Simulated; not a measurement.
**NaAsF6: short molecular dynamics**

The task, for NaAsF6: run short molecular dynamics at set temperatures.

Program: an electronic-structure code. Level of theory: DFT PBE, scalar-relativistic, plane waves, PAW. These are calculated values, not measurements.

## 1. The structure to begin with

The structure is cubic, space group Fm-3m (No. 225). The conventional cell has a = 7.966 Å, b = 7.966 Å, c = 7.966 Å, α = 90.00°, β = 90.00°, γ = 90.00°. Na (site symmetry m-3m) has 6 F at 2.24 Å as nearest neighbours. As (site symmetry m-3m) is surrounded by 6 F at 1.74 Å. F (site symmetry 4mm) is surrounded by 1 As at 1.74 Å and 1 Na at 2.24 Å.

Structure file:

```cif
data_structure
_symmetry_space_group_name_H-M 'P 1'
_symmetry_Int_Tables_number 1
_cell_length_a 5.6329
_cell_length_b 5.6329
_cell_length_c 5.6329
_cell_angle_alpha 60.000
_cell_angle_beta 60.000
_cell_angle_gamma 60.000
_cell_volume 126.38
loop_
_atom_site_label
_atom_site_type_symbol
_atom_site_fract_x
_atom_site_fract_y
_atom_site_fract_z
_atom_site_occupancy
Na1 Na 0.50000 0.50000 0.50000 1
As1 As 0.00000 0.00000 0.00000 1
F1 F 0.78163 0.78163 0.21837 1
F2 F 0.21837 0.78163 0.21837 1
F3 F 0.78163 0.21837 0.21837 1
F4 F 0.21837 0.21837 0.78163 1
F5 F 0.78163 0.21837 0.78163 1
F6 F 0.21837 0.78163 0.78163 1
```

The structure comes from the Materials Project (structure only).

## 2. A first look at the start

input.yaml

```yaml
crystal:
  lattice:
    - [0.0, 3.98304932, 3.98304932]
    - [3.98304932, 0.0, 3.98304932]
    - [3.98304932, 3.98304932, 0.0]
  atoms:
    - { symbol: Na, position: [0.5, 0.5, 0.5] }
    - { symbol: As, position: [0.0, 0.0, 0.0] }
    - { symbol: F, position: [0.78162988, 0.78162988, 0.21837012] }
    - { symbol: F, position: [0.21837012, 0.78162988, 0.21837012] }
    - { symbol: F, position: [0.78162988, 0.21837012, 0.21837012] }
    - { symbol: F, position: [0.21837012, 0.21837012, 0.78162988] }
    - { symbol: F, position: [0.78162988, 0.21837012, 0.78162988] }
    - { symbol: F, position: [0.21837012, 0.78162988, 0.78162988] }
basis:
  ecutwfc: 420
kpoints:
  mp_grid: { grid: [4, 4, 4] }
hamiltonian:
  xc: pbe
scf:
  occupations: { method: gaussian, width: 0.1 }
output:
  forces: true
  stress: true
  eigenvalues: true
```

Run with:

```bash
dft run input.yaml --threads 4 --pin off --max-ram 5120MiB --backend cpu --events-out ev --progress --plain --runs-dir out
```

What it wrote, shortened:

```text
[...]
SCF converged after 6 iterations
Free energy (F): -11194.957894 eV
[...]
E sigma→0 (E₀):  -11194.957894 eV
Fermi energy:    1.257654 eV
[...]
--- Forces (eV/Å), atoms counted from 1 ---
  atom   1  Na     0.00000000    -0.00000000    -0.00000000
  atom   2  As     0.00000000    -0.00000000     0.00000000
  atom   3  F     -0.00000000     0.00000000    -0.48847464
  atom   4  F      0.00000000     0.48847464    -0.00000000
  atom   5  F      0.48847464     0.00000000    -0.00000000
  atom   6  F      0.00000000     0.00000000     0.48847464
  atom   7  F     -0.00000000    -0.48847464     0.00000000
  atom   8  F     -0.48847464     0.00000000    -0.00000000
[...]
--- Stress (GPa, compression-positive) ---
        4.192877      -0.000000      -0.000000
       -0.000000       4.192877      -0.000000
       -0.000000       0.000000       4.192877
  P = ⅓ Tr σ = 4.1929 GPa (41.929 kbar)
--- Band table (eV; the first three rows and the last of 8) ---
[...]
```

It took 1.2 s on 4 threads of an x86-64 CPU, shared host; peak memory 0.47 GiB.

No relaxation comes first: the listed cell is the starting point.

## 3. Reference: the perfect supercell

input.yaml

```yaml
crystal:
  lattice:
    - [3.98304932, 3.98304932, 0.0]
    - [-3.98304932, 3.98304932, 0.0]
    - [0.0, 0.0, 7.96609864]
  atoms:
    - { symbol: Na, position: [0.0, 0.0, 0.5] }
    - { symbol: Na, position: [0.5, 0.5, 0.0] }
    - { symbol: As, position: [0.0, 0.0, 0.0] }
    - { symbol: As, position: [0.5, 0.5, 0.5] }
    - { symbol: F, position: [0.0, 0.0, 0.78162988] }
    - { symbol: F, position: [0.5, 0.5, 0.28162988] }
    - { symbol: F, position: [0.71837012, 0.71837012, 0.5] }
    - { symbol: F, position: [0.21837012, 0.21837012, 0.0] }
    - { symbol: F, position: [0.71837012, 0.28162988, 0.5] }
    - { symbol: F, position: [0.21837012, 0.78162988, 0.0] }
    - { symbol: F, position: [0.0, 0.0, 0.21837012] }
    - { symbol: F, position: [0.5, 0.5, 0.71837012] }
    - { symbol: F, position: [0.28162988, 0.28162988, 0.5] }
    - { symbol: F, position: [0.78162988, 0.78162988, 0.0] }
    - { symbol: F, position: [0.28162988, 0.71837012, 0.5] }
    - { symbol: F, position: [0.78162988, 0.21837012, 0.0] }
  symmetry: { detect: false }
basis:
  ecutwfc: 420
kpoints:
  mp_grid: { grid: [2, 2, 1], shift: [0.5, 0.5, 0.0] }
hamiltonian:
  xc: pbe
scf:
  occupations: { method: gaussian, width: 0.1 }
output:
  forces: true
  stress: true
  eigenvalues: true
```

Run with:

```bash
dft run input.yaml --threads 4 --pin off --max-ram 5120MiB --backend cpu --events-out ev --progress --plain --runs-dir out
```

What it wrote, shortened:

```text
Warning: RAYON_NUM_THREADS=4 ignored (pool sized by the plan → 4); use --threads N
[...]
Pseudopotentials: kind: paw
Pseudopotential: Na, paw, valence charge 9, recommended cutoff 420 eV (normal), Na.paw
Pseudopotential: As, paw, valence charge 15, recommended cutoff 420 eV (normal), As.paw
Pseudopotential: F, paw, valence charge 7, recommended cutoff 420 eV (normal), F.paw
Functional definition: PBE
[...]
Crystal: 16 atoms, lattice volume = 252.759 Å³
Basis set: ecut = 420 eV, 4911 PW (Γ), exchange–correlation on 80×80×108 points (8 copies of the dense FFT grid, shifted against one another)
Bands: 82, of which v1, the nominal top of the filled ones, is band 66 counted from 1 (65 counted from 0)
Symmetry: 1 space group operations
k-points: 2 of 4 (time reversal used)
[...]
SCF iter   1: F=—  HF=-22389.919243 eV  |F-HF|=—  |Δ(HF+E_count)|=         —  Δρ=1.21e-3  dr2=2.11e-3  ethr=1.77e-3  ⟨swp⟩=5.0  Hψ=674  notcnv=0  defer=5
[...]
SCF iter   7: F=-22389.918770 eV  HF=-22389.918770 eV  |F-HF|=2.39e-8  |Δ(HF+E_count)|=   2.01e-7  Δρ=1.78e-6  dr2=6.61e-9  ethr=7.58e-11  ⟨swp⟩=9.0  Hψ=634  notcnv=0
[...]
SCF converged after 7 iterations
Free energy (F): -22389.918770 eV
[...]
E sigma→0 (E₀):  -22389.918770 eV
Fermi energy:    1.522852 eV
[...]
--- Forces (eV/Å), atoms counted from 1 ---
  atom   1  Na     0.00000033     0.00000006    -0.00000062
  atom   2  Na    -0.00000002     0.00000009     0.00000036
  atom   3  As     0.00000021     0.00000034    -0.00000094
  atom   4  As     0.00000080     0.00000006     0.00000045
  atom   5  F     -0.00000001    -0.00000001    -0.48901747
  atom   6  F     -0.00000017    -0.00000007    -0.48901044
  atom   7  F     -0.00000017     0.48400685     0.00000003
  atom   8  F      0.00000001     0.48401442     0.00000011
[...]
--- Stress (GPa, compression-positive) ---
        4.167653       0.000000       0.000000
        0.000000       4.167653       0.000000
        0.000000       0.000000       4.222913
  P = ⅓ Tr σ = 4.1861 GPa (41.861 kbar)
--- Band table (eV) ---
[...]
```

It took 1.7 s on 4 threads of an x86-64 CPU, shared host; peak memory 0.55 GiB.

## 4. A trajectory at 2600 K

62 steps of 4 fs with a Nosé–Hoover thermostat, velocities drawn for 2600 K, at 1.10 times the reference volume.

input.yaml, as its differences from that of step 3:

```diff
@@ -2,5 +2,5 @@
   lattice:
-    - [3.98304932, 3.98304932, 0.0]
-    - [-3.98304932, 3.98304932, 0.0]
-    - [0.0, 0.0, 7.96609864]
+    - [4.1116226119, 4.1116226119, 0.0]
+    - [-4.1116226119, 4.1116226119, 0.0]
+    - [0.0, 0.0, 8.2232452238]
   atoms:
@@ -22,3 +22,2 @@
     - { symbol: F, position: [0.78162988, 0.21837012, 0.0] }
-  symmetry: { detect: false }
 basis:
@@ -30,3 +29,5 @@
 scf:
-  occupations: { method: gaussian, width: 0.1 }
+  occupations: { method: fermi_dirac, width: 0.2241 }
+  lower_state_search: "off"
+  convergence: { dr2_threshold: 1.0e-07 }
 output:
@@ -34,2 +35,8 @@
   stress: true
-  eigenvalues: true
+md:
+  timestep: 4.0
+  n_steps: 62
+  ensemble: nvt_nose_hoover
+  temperature: 2600.0
+  initial_velocities: maxwell_boltzmann
+  seed: 12392
```

Run with:

```bash
dft run input.yaml --threads 4 --pin off --max-ram 5120MiB --backend cpu --events-out ev --progress --plain --runs-dir out
```

What it wrote, shortened:

```text
Warning: md: disabling space-group detection — thermal motion breaks the input geometry's symmetry, so no spatial operation reduces the k-mesh or symmetrises the density; time reversal is kept, so that k and −k are solved as one point where they differ and the mesh holds both, and exact [...]
Warning: output.stress: scf.convergence.dr2_threshold = 1e-7 eV (the SCF's general default) is looser than the 1.6e-9 eV advised for a printed stress (1e-10 eV for each atom of the cell: 16). What an SCF threshold leaves in a stress goes as its square root, and in the free energy as the [...]
Warning: RAYON_NUM_THREADS=4 ignored (pool sized by the plan → 4); use --threads N
band count auto-derived: 86 (N_el = 132.0; filled up to band 66; 82 by the electrons, moments and atoms)
[...]
Pseudopotentials: kind: paw
Pseudopotential: Na, paw, valence charge 9, recommended cutoff 420 eV (normal), Na.paw
Pseudopotential: As, paw, valence charge 15, recommended cutoff 420 eV (normal), As.paw
Pseudopotential: F, paw, valence charge 7, recommended cutoff 420 eV (normal), F.paw
Functional definition: PBE
[...]
Crystal: 16 atoms, lattice volume = 278.035 Å³
[...]
Bands: 86, of which v1, the nominal top of the filled ones, is band 66 counted from 1 (65 counted from 0)
Symmetry: 1 space group operations
k-points: 2 of 4 (time reversal used)
[...]
SCF iter   1: F=—  HF=-22389.959664 eV  |F-HF|=—  |Δ(HF+E_count)|=         —  Δρ=1.41e-3  dr2=3.62e-3  ethr=1.77e-3  ⟨swp⟩=4.5  Hψ=700  notcnv=0  defer=5
[...]
md step     0: t =     0.00 fs  T =  2600.0 K  F+E_penalty+E_count = -22389.96015165 eV  E_kin = 5.041140 eV  conserved = -22384.91901169 eV  P_inst = -0.9234 GPa  (7 SCF iters)
[...]
md step     2: t =     8.00 fs  T =  1544.5 K  F+E_penalty+E_count = -22387.81597844 eV  E_kin = 2.994676 eV  conserved = -22384.82339718 eV  P_inst = -0.3825 GPa  (9 SCF iters)
[...]
md step     4: t =    16.00 fs  T =  1154.9 K  F+E_penalty+E_count = -22387.07947532 eV  E_kin = 2.239142 eV  conserved = -22384.85478121 eV  P_inst = -0.5455 GPa  (9 SCF iters)
[...]
md step     6: t =    24.00 fs  T =  1411.4 K  F+E_penalty+E_count = -22387.53769404 eV  E_kin = 2.736641 eV  conserved = -22384.84692121 eV  P_inst = -0.9381 GPa  (8 SCF iters)
[...]
md step     8: t =    32.00 fs  T =  1454.7 K  F+E_penalty+E_count = -22387.58151223 eV  E_kin = 2.820461 eV  conserved = -22384.85946268 eV  P_inst = 1.9208 GPa  (8 SCF iters)
md step     9: t =    36.00 fs  T =  1325.5 K  F+E_penalty+E_count = -22387.30347878 eV  E_kin = 2.569933 eV  conserved = -22384.86313540 eV  P_inst = 3.9883 GPa  (8 SCF iters)
```

## 5. The log goes on: dynamics (nvt_nose_hoover) at 2600 K, volume x 1.1

Output, continued, shortened:

```text
md step    10: t =    40.00 fs  T =  1117.5 K  F+E_penalty+E_count = -22386.85103441 eV  E_kin = 2.166721 eV  conserved = -22384.84530223 eV  P_inst = 5.5919 GPa  (9 SCF iters)
[...]
md step    23: t =    92.00 fs  T =  2279.5 K  F+E_penalty+E_count = -22388.16441865 eV  E_kin = 4.419807 eV  conserved = -22384.83085992 eV  P_inst = 3.5671 GPa  (8 SCF iters)
[...]
md step    36: t =   144.00 fs  T =  2038.6 K  F+E_penalty+E_count = -22386.82642614 eV  E_kin = 3.952732 eV  conserved = -22384.84266913 eV  P_inst = -0.7098 GPa  (9 SCF iters)
[...]
md step    49: t =   196.00 fs  T =  1938.2 K  F+E_penalty+E_count = -22385.88006821 eV  E_kin = 3.757939 eV  conserved = -22384.81566785 eV  P_inst = -1.7135 GPa  (9 SCF iters)
[...]
E sigma→0 (E₀):  -22384.706205 eV
Entropy (-TS):   -0.065500 eV (-4.094 meV/atom)
Fermi energy:    0.239902 eV
[...]
--- Forces (eV/Å), atoms counted from 1 ---
  atom   1  Na    -0.69854995    -0.22938580    -0.21707580
  atom   2  Na     0.10831580    -0.38187426    -0.13123185
  atom   3  As     0.06318489    -4.14875969    -1.53100126
  atom   4  As     5.85100988    -0.50589801    -2.47863783
  atom   5  F      1.36241894     0.17757824     1.88412168
  atom   6  F     -0.66002425    -0.02883296     2.10718252
  atom   7  F     -0.74067587    -2.24596200    -0.14656277
  atom   8  F      3.29787310     1.19892797    -1.33089162
[...]
--- Stress (GPa, compression-positive) ---
        2.301981      -1.411189      -3.669770
       -1.411188      -0.675958       0.320381
       -3.669769       0.320383      -4.704058
  P = ⅓ Tr σ = -1.0260 GPa (-10.260 kbar)
--- MD trajectory: 62 steps, t = 0.0 → 248.0 fs ---
  final state: T = 1858.9 K   F+E_penalty+E_count = -22384.73895522 eV   E_kin = 3.604279 eV
  conserved energy: peak-to-peak 1.963e-1 eV (1.227e-2 eV/atom) over 248.0 fs
```

Wall time 84 s (4 threads of an x86-64 CPU, shared host); peak memory 0.63 GiB.

## 6. Traces and frames

One row in 3; energies are changes from the first frame, and the pressure holds the kinetic part:

| time (fs) | T (K) | potential (meV/atom) | conserved (meV/atom) | pressure (GPa) |
| --- | --- | --- | --- | --- |
| 0.0 | 2600 | 0.0 | 0.00 | -0.9 |
| 12.0 | 1104 | 190.1 | 8.44 | 0.2 |
| 24.0 | 1411 | 151.4 | 4.51 | -0.9 |
| 36.0 | 1326 | 166.0 | 3.49 | 4.0 |
| 48.0 | 1233 | 184.2 | 4.11 | 3.7 |
| 60.0 | 1406 | 175.5 | 5.78 | -2.8 |
| 72.0 | 1380 | 189.8 | 4.47 | -1.5 |
| 84.0 | 2058 | 121.0 | 2.00 | 2.3 |
| 96.0 | 2290 | 115.5 | 2.96 | 3.3 |
| 108.0 | 1767 | 198.4 | 5.41 | 0.3 |
| 120.0 | 1224 | 277.5 | 7.10 | -1.1 |
| 132.0 | 1142 | 297.0 | 8.65 | -0.4 |
| 144.0 | 2039 | 195.9 | 4.77 | -0.7 |
| 156.0 | 1800 | 236.1 | 4.06 | 2.9 |
| 168.0 | 1944 | 227.9 | 3.90 | 0.3 |
| 180.0 | 1824 | 256.8 | 7.03 | -1.2 |
| 192.0 | 1617 | 292.3 | 8.50 | -0.5 |
| 204.0 | 2222 | 227.4 | 4.59 | -2.2 |
| 216.0 | 1119 | 379.1 | 12.27 | 4.3 |
| 228.0 | 2766 | 184.7 | 4.12 | 0.4 |
| 240.0 | 2355 | 255.6 | 8.06 | 0.1 |

Frames as positions (Å) and forces (eV/Å):

```xyz
16
Lattice="4.112 4.112 0.000 -4.112 4.112 0.000 0.000 0.000 8.223" Properties=species:S:1:pos:R:3:forces:R:3 pbc="T T T" time_fs=164.0 T_K=1562
Na    0.528    0.048    3.836    0.044    0.032    0.186
Na   -0.252    4.257   -0.001    0.040    0.079    0.038
As   -0.085   -0.283    0.156   -2.859    2.236   -2.621
As    0.123    4.268    4.083   -6.193    3.606   -4.959
F    -0.189   -1.068    6.626    1.939   -0.365    1.818
F    -0.717    4.865    2.695   -1.929   -0.193   -1.224
F     0.720    5.975    4.131   -0.681    1.139    1.507
F     0.836    1.114   -0.672   -0.508   -1.293    1.169
F     1.415    4.199    3.104    4.686   -1.501   -2.668
F    -2.782    3.418    1.059    0.737   -1.090   -0.556
F    -0.379    0.790    1.805   -0.188   -1.443   -2.407
F     0.784    3.899    5.423    3.615   -2.144    7.691
F    -0.156    2.599    3.610   -0.981   -0.425    0.679
F    -1.059    6.425    0.605    1.201    1.494    0.212
F    -1.511    4.624    5.049    1.347   -0.638   -0.968
F     2.555    4.539   -0.709   -0.270    0.505    2.104
16
Lattice="4.112 4.112 0.000 -4.112 4.112 0.000 0.000 0.000 8.223" Properties=species:S:1:pos:R:3:forces:R:3 pbc="T T T" time_fs=248.0 T_K=1859
Na    0.978    0.291    4.030   -0.699   -0.229   -0.217
Na   -0.300    4.930    0.121    0.108   -0.382   -0.131
As   -0.079   -0.264    0.150    0.063   -4.149   -1.531
As   -0.066    4.277    4.069    5.851   -0.506   -2.479
F    -0.338   -1.538    6.764    1.362    0.178    1.884
F    -0.838    4.644    2.407   -0.660   -0.029    2.107
F     0.594    6.136    4.043   -0.741   -2.246   -0.147
F     1.073    0.433   -0.803    3.298    1.199   -1.331
F     1.378    3.721    2.608   -1.487    0.430    2.411
F    -2.867    3.158    1.330   -0.854   -0.600   -1.860
F    -0.164    0.830    1.347   -0.620    3.188    2.798
F     1.237    3.877    5.498   -2.128    0.299   -2.261
F    -0.817    2.543    4.039    1.037    2.083    0.186
F    -1.251    6.875    0.757   -0.685   -0.875    1.054
F    -1.165    4.833    5.230   -1.560   -0.074    0.169
F     2.910    4.649   -0.795   -2.287    1.713   -0.653
```

Pair distribution functions g(r) over the second half, up to half the cell's height:

| r (Å) | As-F | F-F | F-Na |
| --- | --- | --- | --- |
| 1.45 | 0.0 | 0.0 | 0.0 |
| 1.55 | 1.2 | 0.0 | 0.0 |
| 1.65 | 6.1 | 0.0 | 0.0 |
| 1.75 | 9.8 | 0.0 | 0.0 |
| 1.85 | 9.3 | 0.1 | 0.0 |
| 1.95 | 4.8 | 0.1 | 0.0 |
| 2.05 | 1.6 | 0.1 | 0.3 |
| 2.15 | 0.8 | 0.3 | 0.6 |
| 2.25 | 0.1 | 0.7 | 0.9 |
| 2.35 | 0.0 | 1.7 | 1.7 |
| 2.45 | 0.0 | 2.2 | 2.0 |
| 2.55 | 0.0 | 2.9 | 1.0 |
| 2.65 | 0.0 | 1.9 | 1.4 |
| 2.75 | 0.0 | 1.8 | 2.4 |
| 2.85 | 0.0 | 1.4 | 1.5 |

## 7. The last frame on a finer mesh

input.yaml

```yaml
crystal:
  lattice:
    - [4.1116226119, 4.1116226119, 0.0]
    - [-4.1116226119, 4.1116226119, 0.0]
    - [0.0, 0.0, 8.2232452238]
  atoms:
    - { symbol: Na, position: [0.1543435867, 0.9164883057, 0.4900612288] }
    - { symbol: Na, position: [0.5631093373, 0.6359532957, 0.0147401338] }
    - { symbol: As, position: [0.9583174444, 0.9775654899, 0.0181911826] }
    - { symbol: As, position: [0.5120550036, 0.5281693749, 0.4947804187] }
    - { symbol: F, position: [0.7719285689, 0.8540391183, 0.8225752609] }
    - { symbol: F, position: [0.4628847851, 0.6666522136, 0.2927523841] }
    - { symbol: F, position: [0.8183680537, 0.6739613415, 0.4917050154] }
    - { symbol: F, position: [0.1831053071, 0.9220847109, 0.9022973253] }
    - { symbol: F, position: [0.620106256, 0.2848901755, 0.3170995375] }
    - { symbol: F, position: [0.0353841719, 0.732728977, 0.1617763127] }
    - { symbol: F, position: [0.0809643065, 0.1209511239, 0.1638097682] }
    - { symbol: F, position: [0.6218815497, 0.320953713, 0.6685340933] }
    - { symbol: F, position: [0.2098494881, 0.4086282182, 0.4911818402] }
    - { symbol: F, position: [0.6838953618, 0.9881404111, 0.0920170105] }
    - { symbol: F, position: [0.4460792825, 0.7294519902, 0.6359691086] }
    - { symbol: F, position: [0.9192537783, 0.211443113, 0.9033178045] }
basis:
  ecutwfc: 420
kpoints:
  mp_grid: { grid: [4, 4, 4] }
hamiltonian:
  xc: pbe
scf:
  occupations: { method: fermi_dirac, width: 0.2241 }
output:
  forces: true
  stress: true
  eigenvalues: true
  populations: true
```

Run with:

```bash
dft run input.yaml --threads 4 --pin off --max-ram 5120MiB --backend cpu --events-out ev --progress --plain --runs-dir out
```

What it wrote, shortened:

```text
Warning: RAYON_NUM_THREADS=4 ignored (pool sized by the plan → 4); use --threads N
band count auto-derived: 86 (N_el = 132.0; filled up to band 66; 82 by the electrons, moments and atoms)
[...]
Pseudopotentials: kind: paw
Pseudopotential: Na, paw, valence charge 9, recommended cutoff 420 eV (normal), Na.paw
Pseudopotential: As, paw, valence charge 15, recommended cutoff 420 eV (normal), As.paw
Pseudopotential: F, paw, valence charge 7, recommended cutoff 420 eV (normal), F.paw
Functional definition: PBE
[...]
Crystal: 16 atoms, lattice volume = 278.035 Å³
Basis set: ecut = 420 eV, 5431 PW (Γ), exchange–correlation on 80×80×120 points (8 copies of the dense FFT grid, shifted against one another)
Bands: 86, of which v1, the nominal top of the filled ones, is band 66 counted from 1 (65 counted from 0)
Symmetry: 1 space group operations
[...]
  atom   4  As     5.84618901    -0.51045981    -2.47862561
  atom   5  F      1.36264920     0.17777788     1.87759136
  atom   6  F     -0.66111637    -0.02556572     2.10799228
  atom   7  F     -0.74269825    -2.23803985    -0.14433258
  atom   8  F      3.29827500     1.19992799    -1.33255406
[...]
--- Stress (GPa, compression-positive) ---
        2.312881      -1.406793      -3.662667
       -1.406794      -0.661779       0.319718
       -3.662669       0.319718      -4.765304
  P = ⅓ Tr σ = -1.0381 GPa (-10.381 kbar)
--- Band table (eV; the first three rows and the last of 36) ---
[...]
--- Löwdin populations: 16 sites ---
  site symbol       q [e]
     0     Na      8.1547
     1     Na      8.1586
     2     As     12.7477
     3     As     12.9942
     4      F      7.5419
     5      F      7.4413
     6      F      7.4714
     7      F      7.4223
     8      F      7.4590
     9      F      7.4880
    10      F      7.4244
    11      F      7.4182
    12      F      7.4240
    13      F      7.4250
    14      F      7.3805
    15      F      7.4462
  spilling = 0.004566 (of n_electrons = 132.000000)
```

Wall time 21 s (4 threads of an x86-64 CPU, shared host); peak memory 1.1 GiB.

Per atom:

| atom | Löwdin electrons |
| --- | --- |
| Na1 | 8.15 |
| Na2 | 8.16 |
| As3 | 12.75 |
| As4 | 12.99 |
| F5 | 7.54 |
| F6 | 7.44 |
| F7 | 7.47 |
| F8 | 7.42 |
| F9 | 7.46 |
| F10 | 7.49 |
| F11 | 7.42 |
| F12 | 7.42 |
| F13 | 7.42 |
| F14 | 7.42 |
| F15 | 7.38 |
| F16 | 7.45 |

The Löwdin counts miss 0.60 of the 132 electrons, which the atomic orbitals do not span, so they are no charges.

Against the trajectory's mesh the free energy moves by -0.8 meV/atom and the forces by up to 0.009 eV/Å.

## 8. Results

| quantity | value |
| --- | --- |
| mean temperature, second half (2600 K run) | 1857 K, spread 453 K |
| mean pressure, second half (2600 K run) | 0.3 GPa |
| mean potential energy above the perfect cell (2600 K run) | 256 meV/atom |
| mean square move, first to last frame (2600 K run) | As 0.07, F 1.87, Na 0.90 Å² |
| largest change of the conserved energy (2600 K run) | 12.27 meV/atom |

In words: Over the second half of the 2600 K run the temperature averages 1857 K, with a standard deviation of 453 K. The conserved energy moves by 12.27 meV/atom, 3.6 % of the kinetic energy at the starting temperature. Among the stored frames no atom gets farther than 1.9 Å from its first place (drift of the whole removed), against a shortest distance of 1.80 Å, so some atoms may be leaving their sites. The time step is on the long side for these atoms. The coarse mesh of the trajectory leaves force errors of up to 0.01 eV/Å.
